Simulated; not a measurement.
# ZrS: altered inputs and their outcomes

This session on ZrS sets out to alter the input in ways that users do by mistake, and trace each outcome to its cause.

The COD entry's cell or inner coordinates are ideal or old and differ from later refinements, so a difference from it is no clean test against experiment.

Program: an electronic-structure code. Level of theory: DFT PBEsol, scalar-relativistic, plane waves, PAW. These are calculated values, not measurements.

2 further runs of the same task are left out: 1 that didn't finish, 1 set aside as unsound or not needed. Runs told in other sessions of the task aren't counted.

### 1 The system as given

It takes space group Fm-3m (No. 225, cubic). Conventional cell: a = 5.250 Å, b = 5.250 Å, c = 5.250 Å, α = 90.00°, β = 90.00°, γ = 90.00°. Zr (site symmetry m-3m) is surrounded by 6 S at 2.62 Å. S (site symmetry m-3m) has 6 Zr at 2.62 Å in its first shell of neighbours.

As a file:

```cif
data_structure
_symmetry_space_group_name_H-M 'P 1'
_symmetry_Int_Tables_number 1
_cell_length_a 3.7123
_cell_length_b 3.7123
_cell_length_c 3.7123
_cell_angle_alpha 60.000
_cell_angle_beta 60.000
_cell_angle_gamma 60.000
_cell_volume 36.18
loop_
_atom_site_label
_atom_site_type_symbol
_atom_site_fract_x
_atom_site_fract_y
_atom_site_fract_z
_atom_site_occupancy
Zr1 Zr 0.00000 0.00000 0.00000 1
S1 S 0.50000 0.50000 0.50000 1
```

The structure comes from the Crystallography Open Database; it is used as listed.

### 2 The base run, which the others are set against

The input, input.yaml:

```yaml
crystal:
  lattice:
    - [0.0, 2.625, 2.625]
    - [2.625, 0.0, 2.625]
    - [2.625, 2.625, 0.0]
  atoms:
    - { symbol: Zr, position: [0.0, 0.0, 0.0] }
    - { symbol: S, position: [0.5, 0.5, 0.5] }
basis:
  ecutwfc: 420
kpoints:
  mp_grid: { grid: [14, 14, 14] }
hamiltonian:
  xc: pbesol
scf:
  occupations: { method: gaussian, width: 0.1 }
output:
  forces: true
  stress: true
  eigenvalues: true
  populations: true
```

Its results, from an earlier run: -2508.2828 eV/atom at zero smearing, pressure -6.43 GPa, largest force 0.000 eV/Å, no gap on the mesh, in 6 SCF cycles and 5.9 s.

The trials below also drop the population analysis, and some take a cap on SCF cycles, a coarser mesh or a wider smearing so that they end quickly.

### 3 Trial 1: an altered input

input.yaml, as its differences from that of step 2:

```diff
@@ -11,3 +11,3 @@
 kpoints:
-  mp_grid: { grid: [14, 14, 14] }
+  mp_grid: { grid: [1, 1, 1] }
 hamiltonian:
@@ -20,2 +20 @@
   eigenvalues: true
-  populations: true
```

Command:

```
$ dft run input.yaml --threads 1 --pin off --max-ram 2560MiB --backend cpu --events-out ev --progress --plain --runs-dir out
```

The program printed, cut to the lines that bear on the results:

```text
Warning: RAYON_NUM_THREADS=1 ignored (pool sized by the plan → 1); use --threads N
[...]
Pseudopotentials: kind: paw
Pseudopotential: Zr, paw, valence charge 12, recommended cutoff 420 eV (normal), Zr.paw
Pseudopotential: S, paw, valence charge 6, recommended cutoff 420 eV (normal), S.paw
Functional definition: PBEsol
[...]
Crystal: 2 atoms, lattice volume = 36.176 Å³
Basis set: ecut = 420 eV, 725 PW (Γ), exchange–correlation on 50×50×50 points (8 copies of the dense FFT grid, shifted against one another)
Bands: 13, of which v1, the nominal top of the filled ones, is band 9 counted from 1 (8 counted from 0)
Symmetry: 48 space group operations
Space group: Fm-3m (ITA 225), of the structure as read, at distance tolerance 3.3e-5 Å
k-points: 1
[...]
SCF iter   1: F=—  HF=-5004.464453 eV  |F-HF|=—  |Δ(HF+E_count)|=         —  Δρ=8.37e-2  dr2=4.34e0  ethr=1.77e-3  ⟨swp⟩=5.0  Hψ=68  notcnv=0
[...]
SCF iter  15: F=-5002.828723 eV  HF=-5002.828723 eV  |F-HF|=2.07e-9  |Δ(HF+E_count)|=   8.34e-9  Δρ=1.92e-6  dr2=2.49e-9  ethr=5.56e-10  ⟨swp⟩=3.0  Hψ=32  notcnv=0
[...]
SCF converged after 15 iterations
Free energy (F): -5002.828723 eV
[...]
E sigma→0 (E₀):  -5002.724907 eV
Entropy (-TS):   -0.207633 eV (-103.817 meV/atom)
Fermi energy:    12.794509 eV
[...]
--- Forces (eV/Å), atoms counted from 1 ---
  atom   1  Zr    -0.00000000     0.00000000     0.00000000
  atom   2  S      0.00000000    -0.00000000    -0.00000000
[...]
--- Stress (GPa, compression-positive) ---
       55.309584       0.000000      -0.000000
        0.000000      55.309584       0.000000
        0.000000       0.000000      55.309584
  P = ⅓ Tr σ = 55.3096 GPa (553.096 kbar)
--- Band table (eV) ---
  k-point 0: bands = ["-36.2813", "-14.2213", "-14.2213", "-14.2213", "0.2718", "12.6798", "12.6798", "12.6798", "12.8151", "12.8151", "12.8151", "13.6289", "13.6289"]
```

Run time: 0.68 s. Hardware: 1 thread of Arm Neoverse V1, shared host; peak memory 0.26 GiB.

**Diagnosis.** The run finishes without an error. The fault is one k-point for a metal. One point can't sample a Fermi surface. It gives an energy at zero smearing 6.92 eV per atom above the sound run's and a pressure of 55.3 GPa against -6.4. The cure is a converged mesh.

### 4 Trial 2

input.yaml, as its differences from that of step 2:

```diff
@@ -9,3 +9,3 @@
 basis:
-  ecutwfc: 420
+  ecutwfc: 40
 kpoints:
@@ -16,2 +16,3 @@
   occupations: { method: gaussian, width: 0.1 }
+  max_iter: 70
 output:
@@ -20,2 +21 @@
   eigenvalues: true
-  populations: true
```

Command:

```
$ dft run input.yaml --threads 1 --pin off --max-ram 2560MiB --backend cpu --events-out ev --progress --plain --runs-dir out
```

The program printed, cut to the lines that bear on the results:

```text
Warning: basis.ecutwfc = 40 eV is below the records' recommended 420 eV, and the density's cutoff is lower with it unless basis.ecutrho_ratio is high enough to keep the records' density cutoff: compare with a run at a higher cutoff
Warning: RAYON_NUM_THREADS=1 ignored (pool sized by the plan → 1); use --threads N
[...]
Pseudopotentials: kind: paw
Pseudopotential: Zr, paw, valence charge 12, recommended cutoff 420 eV (normal), Zr.paw
Pseudopotential: S, paw, valence charge 6, recommended cutoff 420 eV (normal), S.paw
Functional definition: PBEsol
[...]
Crystal: 2 atoms, lattice volume = 36.176 Å³
Basis set: ecut = 40 eV, 15 PW (Γ), exchange–correlation on 16×16×16 points (8 copies of the dense FFT grid, shifted against one another)
Bands: 13, of which v1, the nominal top of the filled ones, is band 9 counted from 1 (8 counted from 0)
Symmetry: 48 space group operations
Space group: Fm-3m (ITA 225), of the structure as read, at distance tolerance 3.3e-5 Å
k-points: 104 of 2744
[...]
SCF iter   1: F=—  HF=-4869.949402 eV  |F-HF|=—  |Δ(HF+E_count)|=         —  Δρ=5.02e-1  dr2=1.07e2  ethr=1.77e-3  ⟨swp⟩=1.0  Hψ=2130  notcnv=0
[...]
SCF iter   9: F=-4787.369241 eV  HF=-4787.369241 eV  |F-HF|=1.09e-8  |Δ(HF+E_count)|=   1.59e-6  Δρ=1.20e-5  dr2=4.32e-8  ethr=5.56e-10  ⟨swp⟩=2.5  Hψ=4076  notcnv=0
[...]
SCF converged after 9 iterations
Free energy (F): -4787.369241 eV
[...]
E sigma→0 (E₀):  -4787.365883 eV
Entropy (-TS):   -0.006717 eV (-3.359 meV/atom)
Fermi energy:    20.682278 eV
[...]
--- Forces (eV/Å), atoms counted from 1 ---
  atom   1  Zr    -0.00000000     0.00000000     0.00000000
  atom   2  S      0.00000000    -0.00000000     0.00000000
[...]
--- Stress (GPa, compression-positive) ---
     -921.476083      -0.000000       0.000000
        0.000000    -921.476083      -0.000000
        0.000000       0.000000    -921.476083
  P = ⅓ Tr σ = -921.4761 GPa (-9214.761 kbar)
--- Band table (eV; the first three rows and the last of 104) ---
  k-point 0: bands = ["-49.3589", "-2.3591", "-2.3591", "-2.3591", "1.4668", "19.6866", "19.6866", "19.6866", "20.1541", "20.1541", "20.1541", "21.1031", "21.1031"]
[...]
```

Run time: 0.99 s. Hardware: 1 thread of Arm Neoverse V1, shared host; peak memory 0.25 GiB.

What went wrong: The run ends without an error, yet its numbers are not those of the crystal and state that were meant. The fault is a cutoff meant in rydberg typed as eV. A bare number is read in eV; 1 Ry is 13.606 eV. It gives an energy at zero smearing 115 eV per atom above the sound run's and a pressure of -921.5 GPa against -6.4. The cure is a cutoff in eV, here the recommended one.

### 5 Trial 3: an altered input

The input, input.yaml:

```yaml
crystal:
  lattice:
    - [0.0, 2.625, 2.625]
    - [2.625, 0.0, 2.625]
    - [2.625, 2.625, 0.0]
  atoms:
    - { symbol: Zr, position: [0.5, 0.5, 0.5] }
    - { symbol: S, position: [0.0, 0.0, 0.0] }
basis:
  ecutwfc: 420
kpoints:
  mp_grid: { grid: [14, 14, 14] }
hamiltonian:
  xc: pbesol
scf:
  occupations: { method: gaussian, width: 0.1 }
  max_iter: 81
output:
  forces: true
  stress: true
  eigenvalues: true
```

Command:

```
$ dft run input.yaml --threads 1 --pin off --max-ram 2560MiB --backend cpu --events-out ev --progress --plain --runs-dir out
```

The program printed, cut to the lines that bear on the results:

```text
Warning: RAYON_NUM_THREADS=1 ignored (pool sized by the plan → 1); use --threads N
[...]
Pseudopotentials: kind: paw
Pseudopotential: Zr, paw, valence charge 12, recommended cutoff 420 eV (normal), Zr.paw
Pseudopotential: S, paw, valence charge 6, recommended cutoff 420 eV (normal), S.paw
Functional definition: PBEsol
[...]
Crystal: 2 atoms, lattice volume = 36.176 Å³
Basis set: ecut = 420 eV, 725 PW (Γ), exchange–correlation on 50×50×50 points (8 copies of the dense FFT grid, shifted against one another)
Bands: 13, of which v1, the nominal top of the filled ones, is band 9 counted from 1 (8 counted from 0)
Symmetry: 48 space group operations
Space group: Fm-3m (ITA 225), of the structure as read, at distance tolerance 3.3e-5 Å
k-points: 104 of 2744
[...]
SCF iter   1: F=—  HF=-5016.573366 eV  |F-HF|=—  |Δ(HF+E_count)|=         —  Δρ=3.84e-3  dr2=6.41e-3  ethr=1.77e-3  ⟨swp⟩=5.3  Hψ=16955  notcnv=0
[...]
SCF iter   6: F=-5016.569517 eV  HF=-5016.569517 eV  |F-HF|=1.11e-8  |Δ(HF+E_count)|=   3.09e-8  Δρ=7.17e-6  dr2=2.19e-8  ethr=5.56e-10  ⟨swp⟩=7.1  Hψ=7446  notcnv=0
[...]
SCF converged after 6 iterations
Free energy (F): -5016.569517 eV
[...]
E sigma→0 (E₀):  -5016.565683 eV
Entropy (-TS):   -0.007667 eV (-3.833 meV/atom)
Fermi energy:    14.482067 eV
[...]
--- Forces (eV/Å), atoms counted from 1 ---
  atom   1  Zr     0.00000000    -0.00000000    -0.00000000
  atom   2  S     -0.00000000     0.00000000    -0.00000000
[...]
--- Stress (GPa, compression-positive) ---
       -6.433068       0.000000      -0.000000
        0.000000      -6.433068      -0.000000
       -0.000000       0.000000      -6.433068
  P = ⅓ Tr σ = -6.4331 GPa (-64.331 kbar)
--- Band table (eV; the first three rows and the last of 104) ---
  k-point 0: bands = ["-35.4148", "-13.4057", "-13.4057", "-13.4057", "-1.3370", "10.9763", "10.9763", "10.9763", "13.1119", "13.1119", "13.1119", "13.7829", "13.7829", "16.2703", "21.6023", "26.6224", "26.6224"]
[...]
```

It took 4.9 s on 1 thread of Arm Neoverse V1, shared host; peak memory 0.34 GiB.

Here the alteration, two atoms' positions swapped, leaves energy and pressure where they were (within 1 meV/atom and 0.3 GPa).

### 6 Trial 4

input.yaml, as its differences from that of step 2:

```diff
@@ -13,3 +13,3 @@
 hamiltonian:
-  xc: pbesol
+  xc: optb88
 scf:
@@ -20,2 +20 @@
   eigenvalues: true
-  populations: true
```

Command:

```
$ dft run input.yaml --threads 1 --pin off --max-ram 2560MiB --backend cpu --events-out ev --progress --plain --runs-dir out
```

The program printed:

```text
Error: YAML parse error: error: line 14 column 7: hamiltonian.xc: unknown variant `optb88`, expected one of `lda`, `lda-pw`, `pw92`, `pbe`, `pbesol`, `rpbe`, `revpbe`, `blyp`, `pbe0`, `revpbe0`, `b3lyp`, `b3lyp5`, `hse06`, `wpbeh`, `hiss`, `lc_wpbe`, `cam_b3lyp`, `hf`, `r2scan`, `r2scanh`, `r2scan0`, `r2scan50`
  --> <input>:14:7
   |
12 |   mp_grid: { grid: [14, 14, 14] }
13 | hamiltonian:
14 |   xc: optb88
   |       ^ hamiltonian.xc: unknown variant `optb88`, expected one of `lda`, `lda-pw`, `pw92`, `pbe`, `pbesol`, `rpbe`, `revpbe`, `blyp`, `pbe0`, `revpbe0`, `b3lyp`, `b3lyp5`, `hse06`, `wpbeh`, `hiss`, `lc_wpbe`, `cam_b3lyp`, `hf`, `r2scan`, `r2scanh`, `r2scan0`, `r2scan50`
15 | scf:
16 |   occupations: { method: gaussian, width: 0.1 }
   |
```

It took 0.02 s on 1 thread of Arm Neoverse V1, shared host; peak memory 0.021 GiB.

Cause: The input was turned down. The fault is a functional's name that the program doesn't know. The name isn't in the program's list. The cure is a listed name.

### 7 Trial 5

input.yaml, as its differences from that of step 2:

```diff
@@ -16,2 +16,3 @@
   occupations: { method: gaussian, width: 0.1 }
+  n_extra_bands: 0
 output:
@@ -20,2 +21 @@
   eigenvalues: true
-  populations: true
```

Command:

```
$ dft run input.yaml --threads 1 --pin off --max-ram 2560MiB --backend cpu --events-out ev --progress --plain --runs-dir out
```

The program printed:

```text
Error: inconsistent input (scf.n_extra_bands, scf.occupations.method): n_bands = 9 leaves no empty band above the 9 bands per channel that the deck's 18 electrons occupy, and the occupations search for the Fermi level (a smearing at a finite width, or tetrahedra): a level found among occupied bands alone can fill a metal as an insulator; raise scf.n_extra_bands until at least 10 bands are solved (omitted, it auto-derives to 13) (see scf.n_extra_bands in the input reference)
```

It took 0.17 s on 1 thread of Arm Neoverse V1, shared host; peak memory 0.079 GiB.

**Diagnosis.** The input was turned down. The fault is no empty bands beside a smearing. A smearing spreads electrons over states above the Fermi level, and these must be among the bands solved. Remedy: more bands, as the default count gives.

### 8 Summary of results

```
quantity                                                           value
 trial 1                one k-point for a metal: converged, wrong result
 trial 2  a cutoff meant in rydberg typed as eV: converged, wrong result
 trial 3           two atoms' positions swapped: converged, no harm here
 trial 4      a functional's name that the program doesn't know: refused
 trial 5                       no empty bands beside a smearing: refused
```

In words: Of the 5 altered inputs in this session: 2 refused, 2 finished with a wrong result and 1 finished with little harm. Those that finish are the dangerous kind: their numbers look like results, and only the log's warnings or a comparison with a sound run give them away. 
